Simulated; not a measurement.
# CaWO4 (C2/c): from the listed cell to zero pressure, part 3 of 4

Aim: the volume at which the pressure of CaWO4 (C2/c) vanishes.

DFT r²SCAN, scalar-relativistic, plane waves, PAW. The steps go on from the part before.

### 4 A new volume, run 3

Input file input.yaml:

```yaml
crystal:
  lattice:
    - [3.7209276451, -5.722300608, -0.0462181334]
    - [3.7209276451, 5.722300608, -0.0462181334]
    - [-3.6700490546, 0.0, 3.7776693107]
  atoms:
    - { symbol: Ca, position: [0.6250607083, 0.3749392917, 0.75] }
    - { symbol: Ca, position: [0.3749392917, 0.6250607083, 0.25] }
    - { symbol: W, position: [0.1246151388, 0.8753848612, 0.75] }
    - { symbol: W, position: [0.8753848612, 0.1246151388, 0.25] }
    - { symbol: O, position: [0.9382007915, 0.3575585219, 0.1567699641] }
    - { symbol: O, position: [0.6424414781, 0.0617992085, 0.3432300359] }
    - { symbol: O, position: [0.0617992085, 0.6424414781, 0.8432300359] }
    - { symbol: O, position: [0.3575585219, 0.9382007915, 0.6567699641] }
    - { symbol: O, position: [0.2810590942, 0.2009130211, 0.1392929242] }
    - { symbol: O, position: [0.7990869789, 0.7189409058, 0.3607070758] }
    - { symbol: O, position: [0.7189409058, 0.7990869789, 0.8607070758] }
    - { symbol: O, position: [0.2009130211, 0.2810590942, 0.6392929242] }
basis:
  ecutwfc: 500
  ecutrho_ratio: 4
kpoints:
  mp_grid: { grid: [4, 4, 6] }
hamiltonian:
  xc: r2scan
scf:
  occupations: { method: gaussian, width: 0.05 }
output:
  forces: true
  stress: true
  eigenvalues: true
relax:
  f_tol: 0.01
  max_steps: 40
  cell: { stress_tol: 0.1, fix: [volume] }
```

Launch:

```sh
$ dft run input.yaml --threads 8 --pin off --max-ram 22528MiB --backend cpu --events-out ev --progress --plain --runs-dir out
```

The program printed:

```text
Warning: RAYON_NUM_THREADS=8 ignored (pool sized by the plan → 8); use --threads N
Engine: dft, x86_64-unknown-linux-gnu
Pseudopotentials: kind: paw
Pseudopotential: Ca, paw, valence charge 10, recommended cutoff 500 eV (meta_gga), Ca.paw
Pseudopotential: W, paw, valence charge 14, recommended cutoff 500 eV (meta_gga), W.paw
Pseudopotential: O, paw, valence charge 6, recommended cutoff 500 eV (meta_gga), O.paw
Functional definition: r2SCAN
  parameter k0 = 0.174
  parameter k1 = 0.065
  parameter a1 = 4.9479
  exchange = r2scan_x(k0 = k0, k1 = k1, a1 = a1)
  correlation = r2scan_c
Crystal: 12 atoms, lattice volume = 158.929 Å³
Basis set: ecut = 500 eV, 4061 PW (Γ), exchange–correlation on 200×200×160 points (64 copies of the dense FFT grid, shifted against one another)
Bands: 60, of which v1, the nominal top of the filled ones, is band 48 counted from 1 (47 counted from 0)
Symmetry: 4 space group operations
Space group: C2/c (ITA 15), of the structure as read, at distance tolerance 5.4e-5 Å
k-points: 34 of 96
Non-local potential: Ca, projectors of the file, l = 0: 3, l = 1: 2, l = 2: 2
Non-local potential: W, projectors of the file, l = 0: 3, l = 1: 2, l = 2: 2, l = 3: 1
Non-local potential: O, projectors of the file, l = 0: 2, l = 1: 2, l = 2: 1
PAW form: soft (Blöchl's): semilocal exchange-correlation on the pseudo side does not see the compensation charge
PAW frozen core: Ca, regenerated for the run's functional (the file was generated under x = pbe(κ = 0.804, μ = 0.2195149727645171), c = pbe(β = 0.06672455060314922))
PAW frozen core: W, regenerated for the run's functional (the file was generated under x = pbe(κ = 0.804, μ = 0.2195149727645171), c = pbe(β = 0.06672455060314922))
PAW frozen core: O, regenerated for the run's functional (the file was generated under x = pbe(κ = 0.804, μ = 0.2195149727645171), c = pbe(β = 0.06672455060314922))
PAW one-centre angular grid: Ca, 302 points (default); XC on 160 Gauss nodes
PAW one-centre angular grid: W, 590 points (default); XC on 160 Gauss nodes
PAW one-centre angular grid: O, 302 points (default); XC on 160 Gauss nodes
Initial density: superposition of atomic densities (neutral atoms: chi_scale 0, normalization atom), corrected by the library's trained network
Initial wavefunctions: pseudopotential atomic-orbital guess
Functional: x = r2scan, c = r2scan; τ floored in thin density (d = 2e-4 eV/Å³)
SCF iter   1: F=—  HF=-29000.115600 eV  |F-HF|=—  |Δ(HF+E_count)|=         —  Δρ=9.23e-3  dr2=1.68e-1  dr2_τ=8.09e-1  ethr=1.77e-3  ⟨swp⟩=7.9  Hψ=8995  notcnv=0  defer=34
preconditioner: auto → Resta (q_TF=auto, 2.508 Å⁻¹)  ε∞=3.9  [insulator: Δε(μ)=4.894 eV  Ē_g=14.984 eV  σ=0.050 eV  W_gap=1.00  n_scr=36 (ndim 8)  ℏωp=25.7 eV  f_vac=0.042  D(μ)=0.00/eV (n_scr^D=0)  ε∞_Penn≈3.9]
SCF iter   2: F=—  HF=-29000.281625 eV  |F-HF|=—  |Δ(HF+E_count)|=   1.66e-1  Δρ=5.11e-3  dr2=1.49e-2  dr2_τ=1.13e-2  ethr=1.75e-4  ⟨swp⟩=2.0  Hψ=3570  notcnv=0  defer=272
SCF iter   3: F=—  HF=-29000.281686 eV  |F-HF|=—  |Δ(HF+E_count)|=   6.08e-5  Δρ=2.32e-3  dr2=5.26e-3  dr2_τ=4.54e-4  ethr=1.55e-5  ⟨swp⟩=3.0  Hψ=3382  notcnv=0  defer=272
SCF iter   4: F=—  HF=-29000.281177 eV  |F-HF|=—  |Δ(HF+E_count)|=   5.09e-4  Δρ=3.90e-4  dr2=1.56e-4  dr2_τ=3.24e-5  ethr=5.48e-6  ⟨swp⟩=2.0  Hψ=2853  notcnv=0  defer=272
SCF iter   5: F=—  HF=-29000.281225 eV  |F-HF|=—  |Δ(HF+E_count)|=   4.82e-5  Δρ=9.38e-5  dr2=1.51e-5  dr2_τ=1.45e-6  ethr=1.63e-7  ⟨swp⟩=2.9  Hψ=3740  notcnv=0  defer=272
SCF iter   6: F=—  HF=-29000.281090 eV  |F-HF|=—  |Δ(HF+E_count)|=   1.35e-4  Δρ=1.90e-5  dr2=4.95e-7  dr2_τ=7.00e-8  ethr=1.58e-8  ⟨swp⟩=2.0  Hψ=2749  notcnv=0  defer=272
SCF iter   7: F=—  HF=-29000.281090 eV  |F-HF|=—  |Δ(HF+E_count)|=   3.04e-7  Δρ=1.69e-5  dr2=4.27e-7  dr2_τ=4.63e-8  ethr=1.04e-10  ⟨swp⟩=12.7  Hψ=10968  notcnv=0
SCF iter   8: F=-29000.281090 eV  HF=-29000.281090 eV  |F-HF|=2.86e-9  |Δ(HF+E_count)|=   6.74e-8  Δρ=2.60e-6  dr2=1.11e-8  dr2_τ=1.27e-9  ethr=1.04e-10  ⟨swp⟩=3.0  Hψ=7360  notcnv=0
SCF 1 converged in 8 iterations: F = -29000.281090 eV  dr2 = 1.11e-8
relax step   1: F+E_penalty+E_count = -29000.28109031 eV  Δ(F+E_penalty+E_count) = +0.000e0 eV  max|allowed force component| = 4.291e-1 eV/Å  Δτ_max = 0.0000 Å  P = +0.728 GPa  Ω = 158.929 Å³  fix = [volume]  reactions: volume +0.728 GPa  (8 SCF iters, dr2 threshold 1.00e-7 eV, accepted)
Initial density: handed on by an earlier stage of this run
Initial wavefunctions: those handed on with the density
iter 1 solved again at ethr=9.26e-6 eV; its pass at ethr=3.10e-3 eV (dr2=8.89e-3 eV) is discarded
SCF iter   1: F=—  HF=-29000.306641 eV  |F-HF|=—  |Δ(HF+E_count)|=         —  Δρ=1.92e-3  dr2=9.53e-3  dr2_τ=7.28e-2  ethr=9.26e-6  ⟨swp⟩=2.1  Hψ=7758  notcnv=0
preconditioner: auto → Resta (q_TF=auto, 2.508 Å⁻¹)  ε∞=4.0  [insulator: Δε(μ)=4.639 eV  Ē_g=14.781 eV  σ=0.050 eV  W_gap=1.00  n_scr=36 (ndim 8)  ℏωp=25.7 eV  f_vac=0.043  D(μ)=0.00/eV (n_scr^D=0)  ε∞_Penn≈4.0]
SCF iter   2: F=—  HF=-29000.304339 eV  |F-HF|=—  |Δ(HF+E_count)|=   2.30e-3  Δρ=1.02e-3  dr2=1.48e-3  dr2_τ=2.51e-4  ethr=9.26e-6  ⟨swp⟩=2.1  Hψ=3479  notcnv=0
SCF iter   3: F=—  HF=-29000.304097 eV  |F-HF|=—  |Δ(HF+E_count)|=   2.43e-4  Δρ=5.40e-4  dr2=4.54e-4  dr2_τ=1.05e-4  ethr=1.55e-6  ⟨swp⟩=2.0  Hψ=3117  notcnv=0
SCF iter   4: F=—  HF=-29000.303903 eV  |F-HF|=—  |Δ(HF+E_count)|=   1.93e-4  Δρ=1.68e-4  dr2=2.81e-5  dr2_τ=3.72e-6  ethr=4.73e-7  ⟨swp⟩=2.2  Hψ=2681  notcnv=0
SCF iter   5: F=—  HF=-29000.303915 eV  |F-HF|=—  |Δ(HF+E_count)|=   1.17e-5  Δρ=3.16e-5  dr2=1.67e-6  dr2_τ=1.84e-7  ethr=2.93e-8  ⟨swp⟩=2.1  Hψ=3071  notcnv=0
SCF iter   6: F=-29000.303915 eV  HF=-29000.303915 eV  |F-HF|=4.53e-8  |Δ(HF+E_count)|=   5.39e-7  Δρ=8.08e-6  dr2=8.66e-8  dr2_τ=7.62e-9  ethr=1.25e-9  ⟨swp⟩=8.1  Hψ=9020  notcnv=0
SCF 2 converged in 6 iterations: F = -29000.303915 eV  dr2 = 8.66e-8
relax step   2: F+E_penalty+E_count = -29000.30391538 eV  Δ(F+E_penalty+E_count) = -2.283e-2 eV  max|allowed force component| = 1.404e-2 eV/Å  Δτ_max = 0.0147 Å  P = -1.501 GPa  Ω = 158.929 Å³  energy of the carried Pulay correction = +5.835e-17 eV  fix = [volume]  reactions: volume -1.501 GPa  (6 SCF iters, dr2 threshold 1.20e-6 eV, accepted)
iter 1 solved again at ethr=7.33e-7 eV; its pass at ethr=3.10e-3 eV (dr2=7.04e-4 eV) is discarded
SCF iter   1: F=—  HF=-29000.302238 eV  |F-HF|=—  |Δ(HF+E_count)|=         —  Δρ=8.43e-4  dr2=6.95e-4  dr2_τ=1.99e-2  ethr=7.33e-7  ⟨swp⟩=2.2  Hψ=8824  notcnv=0
preconditioner: auto → Resta (q_TF=auto, 2.508 Å⁻¹)  ε∞=4.0  [insulator: Δε(μ)=4.613 eV  Ē_g=14.766 eV  σ=0.050 eV  W_gap=1.00  n_scr=36 (ndim 8)  ℏωp=25.7 eV  f_vac=0.043  D(μ)=0.00/eV (n_scr^D=0)  ε∞_Penn≈4.0]
SCF iter   2: F=—  HF=-29000.304080 eV  |F-HF|=—  |Δ(HF+E_count)|=   1.84e-3  Δρ=5.17e-4  dr2=2.47e-4  dr2_τ=3.27e-5  ethr=7.24e-7  ⟨swp⟩=2.0  Hψ=3625  notcnv=0
SCF iter   3: F=—  HF=-29000.304083 eV  |F-HF|=—  |Δ(HF+E_count)|=   3.37e-6  Δρ=2.31e-4  dr2=7.10e-5  dr2_τ=1.10e-5  ethr=2.57e-7  ⟨swp⟩=2.4  Hψ=3127  notcnv=0
SCF iter   4: F=—  HF=-29000.304082 eV  |F-HF|=—  |Δ(HF+E_count)|=   1.08e-6  Δρ=5.22e-5  dr2=2.13e-6  dr2_τ=7.18e-7  ethr=7.40e-8  ⟨swp⟩=2.0  Hψ=2825  notcnv=0
SCF iter   5: F=—  HF=-29000.303948 eV  |F-HF|=—  |Δ(HF+E_count)|=   1.34e-4  Δρ=2.23e-5  dr2=4.23e-7  dr2_τ=5.31e-8  ethr=2.22e-9  ⟨swp⟩=2.0  Hψ=2918  notcnv=0
SCF iter   6: F=—  HF=-29000.303949 eV  |F-HF|=—  |Δ(HF+E_count)|=   4.38e-7  Δρ=6.17e-6  dr2=5.87e-8  dr2_τ=8.59e-9  ethr=4.40e-10  ⟨swp⟩=2.0  Hψ=3127  notcnv=0
SCF iter   7: F=-29000.303949 eV  HF=-29000.303949 eV  |F-HF|=1.03e-8  |Δ(HF+E_count)|=  3.64e-12  Δρ=3.30e-6  dr2=1.63e-8  dr2_τ=2.52e-9  ethr=3.67e-11  ⟨swp⟩=6.2  Hψ=7359  notcnv=0
SCF 3 converged in 7 iterations: F = -29000.303949 eV  dr2 = 1.63e-8
relax step   3: F+E_penalty+E_count = -29000.30394857 eV  Δ(F+E_penalty+E_count) = -3.319e-5 eV  max|allowed force component| = 1.278e-2 eV/Å  Δτ_max = 0.0067 Å  P = -1.586 GPa  Ω = 158.929 Å³  energy of the carried Pulay correction = +5.835e-17 eV  fix = [volume]  reactions: volume -1.586 GPa  (7 SCF iters, dr2 threshold 3.52e-8 eV, accepted)
iter 1 solved again at ethr=1.94e-7 eV; its pass at ethr=3.10e-3 eV (dr2=1.86e-4 eV) is discarded
SCF iter   1: F=—  HF=-29000.303905 eV  |F-HF|=—  |Δ(HF+E_count)|=         —  Δρ=4.08e-4  dr2=1.75e-4  dr2_τ=4.61e-3  ethr=1.94e-7  ⟨swp⟩=2.8  Hψ=8338  notcnv=0
preconditioner: auto → Resta (q_TF=auto, 2.508 Å⁻¹)  ε∞=4.0  [insulator: Δε(μ)=4.611 eV  Ē_g=14.764 eV  σ=0.050 eV  W_gap=1.00  n_scr=36 (ndim 8)  ℏωp=25.7 eV  f_vac=0.043  D(μ)=0.00/eV (n_scr^D=0)  ε∞_Penn≈4.0]
SCF iter   2: F=—  HF=-29000.304325 eV  |F-HF|=—  |Δ(HF+E_count)|=   4.20e-4  Δρ=2.53e-4  dr2=5.94e-5  dr2_τ=7.90e-6  ethr=1.82e-7  ⟨swp⟩=2.0  Hψ=3585  notcnv=0
SCF iter   3: F=—  HF=-29000.304326 eV  |F-HF|=—  |Δ(HF+E_count)|=   9.37e-7  Δρ=1.11e-4  dr2=1.58e-5  dr2_τ=2.37e-6  ethr=6.19e-8  ⟨swp⟩=3.0  Hψ=3435  notcnv=0
SCF iter   4: F=—  HF=-29000.304180 eV  |F-HF|=—  |Δ(HF+E_count)|=   1.46e-4  Δρ=2.47e-5  dr2=4.81e-7  dr2_τ=1.65e-7  ethr=1.64e-8  ⟨swp⟩=2.0  Hψ=2840  notcnv=0
SCF iter   5: F=—  HF=-29000.304181 eV  |F-HF|=—  |Δ(HF+E_count)|=   4.98e-7  Δρ=9.97e-6  dr2=8.80e-8  dr2_τ=1.19e-8  ethr=5.01e-10  ⟨swp⟩=2.1  Hψ=3023  notcnv=0
SCF iter   6: F=-29000.304181 eV  HF=-29000.304181 eV  |F-HF|=2.97e-8  |Δ(HF+E_count)|=   9.20e-8  Δρ=4.83e-6  dr2=3.85e-8  dr2_τ=5.90e-9  ethr=4.58e-11  ⟨swp⟩=7.7  Hψ=8383  notcnv=0
SCF 4 converged in 6 iterations: F = -29000.304181 eV  dr2 = 3.85e-8
relax step   4: F+E_penalty+E_count = -29000.30418099 eV  Δ(F+E_penalty+E_count) = -2.324e-4 eV  max|allowed force component| = 3.056e-3 eV/Å  Δτ_max = 0.0032 Å  P = -1.562 GPa  Ω = 158.929 Å³  energy of the carried Pulay correction = +2.917e-17 eV  fix = [volume]  reactions: volume -1.562 GPa  (6 SCF iters, dr2 threshold 4.40e-8 eV, accepted)
Initial wavefunctions: pseudopotential atomic-orbital guess (no wavefunctions were taken with the density)
iter 1 solved again at ethr=8.27e-8 eV; its pass at ethr=3.10e-3 eV (dr2=7.94e-5 eV) is discarded
SCF iter   1: F=—  HF=-29000.304320 eV  |F-HF|=—  |Δ(HF+E_count)|=         —  Δρ=3.38e-5  dr2=6.57e-8  dr2_τ=4.16e-8  ethr=8.27e-8  ⟨swp⟩=3.4  Hψ=14647  notcnv=0
preconditioner: auto → Resta (q_TF=auto, 2.508 Å⁻¹)  ε∞=4.0  [insulator: Δε(μ)=4.614 eV  Ē_g=14.765 eV  σ=0.050 eV  W_gap=1.00  n_scr=36 (ndim 8)  ℏωp=25.7 eV  f_vac=0.043  D(μ)=0.00/eV (n_scr^D=0)  ε∞_Penn≈4.0]
SCF iter   2: F=—  HF=-29000.304188 eV  |F-HF|=—  |Δ(HF+E_count)|=   1.32e-4  Δρ=1.70e-5  dr2=1.11e-8  dr2_τ=2.45e-7  ethr=6.84e-11  ⟨swp⟩=3.1  Hψ=4546  notcnv=0
SCF iter   3: F=—  HF=-29000.304189 eV  |F-HF|=—  |Δ(HF+E_count)|=   8.73e-7  Δρ=6.36e-6  dr2=2.27e-9  dr2_τ=3.41e-8  ethr=1.16e-11  ⟨swp⟩=2.0  Hψ=2962  notcnv=0
SCF iter   4: F=-29000.304189 eV  HF=-29000.304189 eV  |F-HF|=2.18e-11  |Δ(HF+E_count)|=   1.42e-7  Δρ=2.69e-7  dr2=1.05e-10  dr2_τ=1.89e-11  ethr=1.00e-12  ⟨swp⟩=7.8  Hψ=8009  notcnv=0
SCF 5 converged in 4 iterations: F = -29000.304189 eV  dr2 = 1.05e-10
relax step   5: F+E_penalty+E_count = -29000.30418872 eV  Δ(F+E_penalty+E_count) = -7.735e-6 eV  max|allowed force component| = 3.054e-3 eV/Å  Δτ_max = 0.0000 Å  P = -1.564 GPa  Ω = 158.929 Å³  fix = [volume]  reactions: volume -1.564 GPa  stress off target by 3.63e-2 GPa on what of the cell is left free  SCF on the basis re-selected at this cell (its energy is not comparable with the rows above)  (4 SCF iters)
basis re-selected at this cell: Δ(F+E_penalty+E_count) = -7.735e-6 eV, ΔP = -0.002 GPa vs the last step (what re-selecting the basis moved, of the pressure what is left beyond the Pulay correction that the steps carried, after the strain that the cell walked since its last selection, with what the two solves' SCF thresholds leave and, on support functions, any second-order correction that the steps lacked; it is no measure of the basis error at this ecutwfc). This SCF's stress stands 3.63e-2 GPa from its target on what of the cell is left free (relax.cell.stress_tol is 1.00e-1 GPa) and its largest allowed force component is 3.05e-3 eV/Å (relax.f_tol is 1.00e-2 eV/Å): within both
SCF converged after 4 iterations
Free energy (F): -29000.304189 eV
Harris-Foulkes:  -29000.304189 eV  (|F-HF|=2.18e-11)
Internal energy: -29000.304189 eV  (E = F + TS)
E sigma→0 (E₀):  -29000.304189 eV
Fermi energy:    8.973531 eV
--- Per-component energies (eV) ---
  E_band       = -905.802506
  E_kinetic    = 2858.871374
  E_local      = -6483.555974  (includes V_loc(G=0)·N_el)
  E_nonlocal   = 504.732687
  E_hartree    = 2270.313412
  E_xc         = -1356.930919
  E_vxc        = -1751.319415  (∫ρ·V_xc dr)
  E_paw        = -20191.506067  (= ΣΔE_a)
  E_vpaw       = -680.880612  (= ΣTr[D̂ρ^β])
  E_aug_tail   = 0.008149  (compensation charges beyond the density's cutoff)
  E_vtau       = 105.714517  (kinetic-family band-sum trace: ∫τ·v_τ [+ j·A + Jᵃ·Aᵃ] dr)
  E_ewald      = -6600.364094
  E_core_change = -1.872755  (= ΣΔE_core)
  E_smearing   = -0.000000  (= −TS)
  E_closure    = 0.000000  (closes the sum)
  Σ components = -29000.304189   (vs F -29000.304189, Δ=0.00e0)
--- Forces (eV/Å), atoms counted from 1 ---
  atom   1  Ca     0.00000000    -0.00018016     0.00000000
  atom   2  Ca     0.00000000     0.00018016    -0.00000000
  atom   3  W     -0.00000000     0.00104279     0.00000000
  atom   4  W      0.00000000    -0.00104279     0.00000000
  atom   5  O      0.00281665     0.00041900    -0.00033748
  atom   6  O     -0.00281665     0.00041900     0.00033748
  atom   7  O     -0.00281665    -0.00041900     0.00033748
  atom   8  O      0.00281665    -0.00041900    -0.00033748
  atom   9  O     -0.00088639    -0.00305406    -0.00216440
  atom  10  O      0.00088639    -0.00305406     0.00216440
  atom  11  O      0.00088639     0.00305406     0.00216440
  atom  12  O     -0.00088639     0.00305406    -0.00216440
  max |Σ_I F_I| component: 8.67e-19 eV/Å
--- Stress (GPa, compression-positive) ---
       -1.548907       0.000000      -0.014761
        0.000000      -1.546212      -0.000000
       -0.014722      -0.000000      -1.595617
  P = ⅓ Tr σ = -1.5636 GPa (-15.636 kbar)
--- Band table (eV; the first three rows and the last of 34) ---
  k-point 0: bands = ["-68.6651", "-68.6644", "-32.4473", "-32.4415", "-32.4399", "-32.4351", "-32.4336", "-32.4208", "-32.3862", "-32.3722", "-12.8530", "-12.6874", "-12.6862", "-12.6804", "-12.6797", "-12.5048", "-11.5703", "-10.5635", "-10.4311", "-10.2773", "-10.2718", "-10.2694", "-10.1692", "-10.1645", "2.0312", "2.3792", "2.3883", "2.3905", "2.5201", "2.8128", "3.1432", "3.5570", "3.5615", "3.6478", "3.6527", "3.9798", "4.7881", "4.7913", "5.0644", "5.4126", "5.4893", "5.4948", "5.5481", "5.5548", "6.0053", "6.3343", "6.6609", "6.6665", "11.2806", "11.7423", "11.9958", "12.0141", "13.2576", "13.4065", "13.4202", "13.8193", "13.8304", "13.8887", "14.3818", "14.8115"]
  k-point 1: bands = ["-68.6651", "-68.6645", "-32.4475", "-32.4423", "-32.4403", "-32.4401", "-32.4337", "-32.4214", "-32.3791", "-32.3723", "-12.8557", "-12.7421", "-12.7124", "-12.6889", "-12.6608", "-12.4993", "-11.3638", "-10.6309", "-10.3797", "-10.3701", "-10.3427", "-10.2262", "-10.1854", "-10.1629", "2.0795", "2.1822", "2.3862", "2.6126", "2.7312", "2.9217", "3.1126", "3.4325", "3.4520", "3.5843", "3.6761", "4.0573", "4.6367", "4.8587", "4.9750", "5.3555", "5.5206", "5.5502", "5.6156", "5.6396", "6.1012", "6.2657", "6.4152", "6.5820", "11.3724", "11.8066", "11.9098", "12.1044", "13.2462", "13.3288", "13.6665", "13.6738", "13.8685", "14.0807", "14.6539", "14.8951"]
  k-point 2: bands = ["-68.6650", "-68.6646", "-32.4473", "-32.4442", "-32.4437", "-32.4386", "-32.4305", "-32.4239", "-32.3748", "-32.3739", "-12.8464", "-12.7687", "-12.7639", "-12.6936", "-12.6029", "-12.5058", "-11.0261", "-10.8296", "-10.5626", "-10.3697", "-10.3673", "-10.2475", "-10.1512", "-10.1163", "2.1297", "2.3258", "2.3713", "2.6545", "2.8119", "2.9472", "3.2404", "3.4297", "3.5158", "3.5332", "3.6727", "4.0526", "4.7320", "4.8488", "4.8844", "5.2178", "5.4524", "5.5692", "5.6388", "5.8284", "5.9073", "6.1404", "6.2840", "6.4014", "11.4690", "11.6753", "11.9530", "12.1273", "13.0080", "13.3134", "13.6281", "13.9084", "14.1590", "14.3879", "14.8230", "15.0020"]
  k-point 33: bands = ["-68.6648", "-68.6648", "-32.4453", "-32.4453", "-32.4407", "-32.4407", "-32.4268", "-32.4268", "-32.3759", "-32.3759", "-12.8157", "-12.8157", "-12.7137", "-12.7137", "-12.5429", "-12.5429", "-10.9505", "-10.9505", "-10.4978", "-10.4978", "-10.3130", "-10.3130", "-10.1013", "-10.1013", "2.2096", "2.2096", "2.5232", "2.5232", "2.9754", "2.9754", "3.3175", "3.3175", "3.6260", "3.6260", "3.8987", "3.8987", "4.6720", "4.6720", "5.0772", "5.0772", "5.4886", "5.4886", "5.6370", "5.6370", "6.1185", "6.1185", "6.2343", "6.2343", "11.5031", "11.5031", "12.0629", "12.0629", "13.2796", "13.2796", "13.6148", "13.6148", "14.2028", "14.2028", "14.9700", "14.9700"]
--- Relaxed structure (4 steps of the walk, 4 accepted, 1 SCFs on fresh bases) ---
  F+E_penalty+E_count = -29000.30418872 eV   max|allowed force component| = 3.054e-3 eV/Å   (the final SCF, on the basis selected at the relaxed cell)
  cell:  # Å, volume = 158.9290 Å³
    - [3.7271804237755077, -5.714276821131842, -0.04720595449514649]
    - [3.7271804237755077, 5.714276821131842, -0.04720595449514649]
    - [-3.6772197453653943, -4.400667844543307e-19, 3.7776269982783064]
  atoms:
    - { symbol: Ca, position: [0.6250328917272459, 0.37496710827275415, 0.7499999999999997] }
    - { symbol: Ca, position: [0.3749671082727542, 0.6250328917272459, 0.24999999999999994] }
    - { symbol: W, position: [0.1247872262124482, 0.8752127737875516, 0.7499999999999997] }
    - { symbol: W, position: [0.8752127737875516, 0.1247872262124483, 0.24999999999999994] }
    - { symbol: O, position: [0.9404215418184946, 0.36107249387590706, 0.15960029674649204] }
    - { symbol: O, position: [0.6389275061240929, 0.05957845818150531, 0.3403997032535077] }
    - { symbol: O, position: [0.05957845818150548, 0.6389275061240931, 0.8403997032535078] }
    - { symbol: O, position: [0.36107249387590706, 0.9404215418184947, 0.6596002967464919] }
    - { symbol: O, position: [0.28067430854844333, 0.201672389828021, 0.1422317829674662] }
    - { symbol: O, position: [0.7983276101719791, 0.7193256914515568, 0.3577682170325337] }
    - { symbol: O, position: [0.7193256914515568, 0.798327610171979, 0.8577682170325335] }
    - { symbol: O, position: [0.2016723898280211, 0.28067430854844344, 0.6422317829674662] }
```

It took 25 s on 8 threads of AMD EPYC 7R13 (Zen 3), shared host; peak memory 1.5 GiB.

How the relaxation went:

```csv
step,energy from step 1 (meV/atom),largest force component (eV/Å),pressure (GPa),volume (Å³/atom)
1,0.0,0.429,0.73,13.244
2,-1.9,0.014,-1.50,13.244
3,-1.9,0.013,-1.59,13.244
4,-1.9,0.003,-1.56,13.244
5,-1.9,0.003,-1.56,13.244
```

Step 1 is the start. Step 5 repeats the geometry before it on a plane-wave basis chosen anew for the final cell, which leaves the energy as it was. The run keeps the 4 symmetry operations that it found, so it can't reach a distortion that breaks them.

Result: volume 13.244 Å³/atom, pressure -1.56 GPa, mesh gap 4.61 eV.

(Continued in part 4 of 4.)
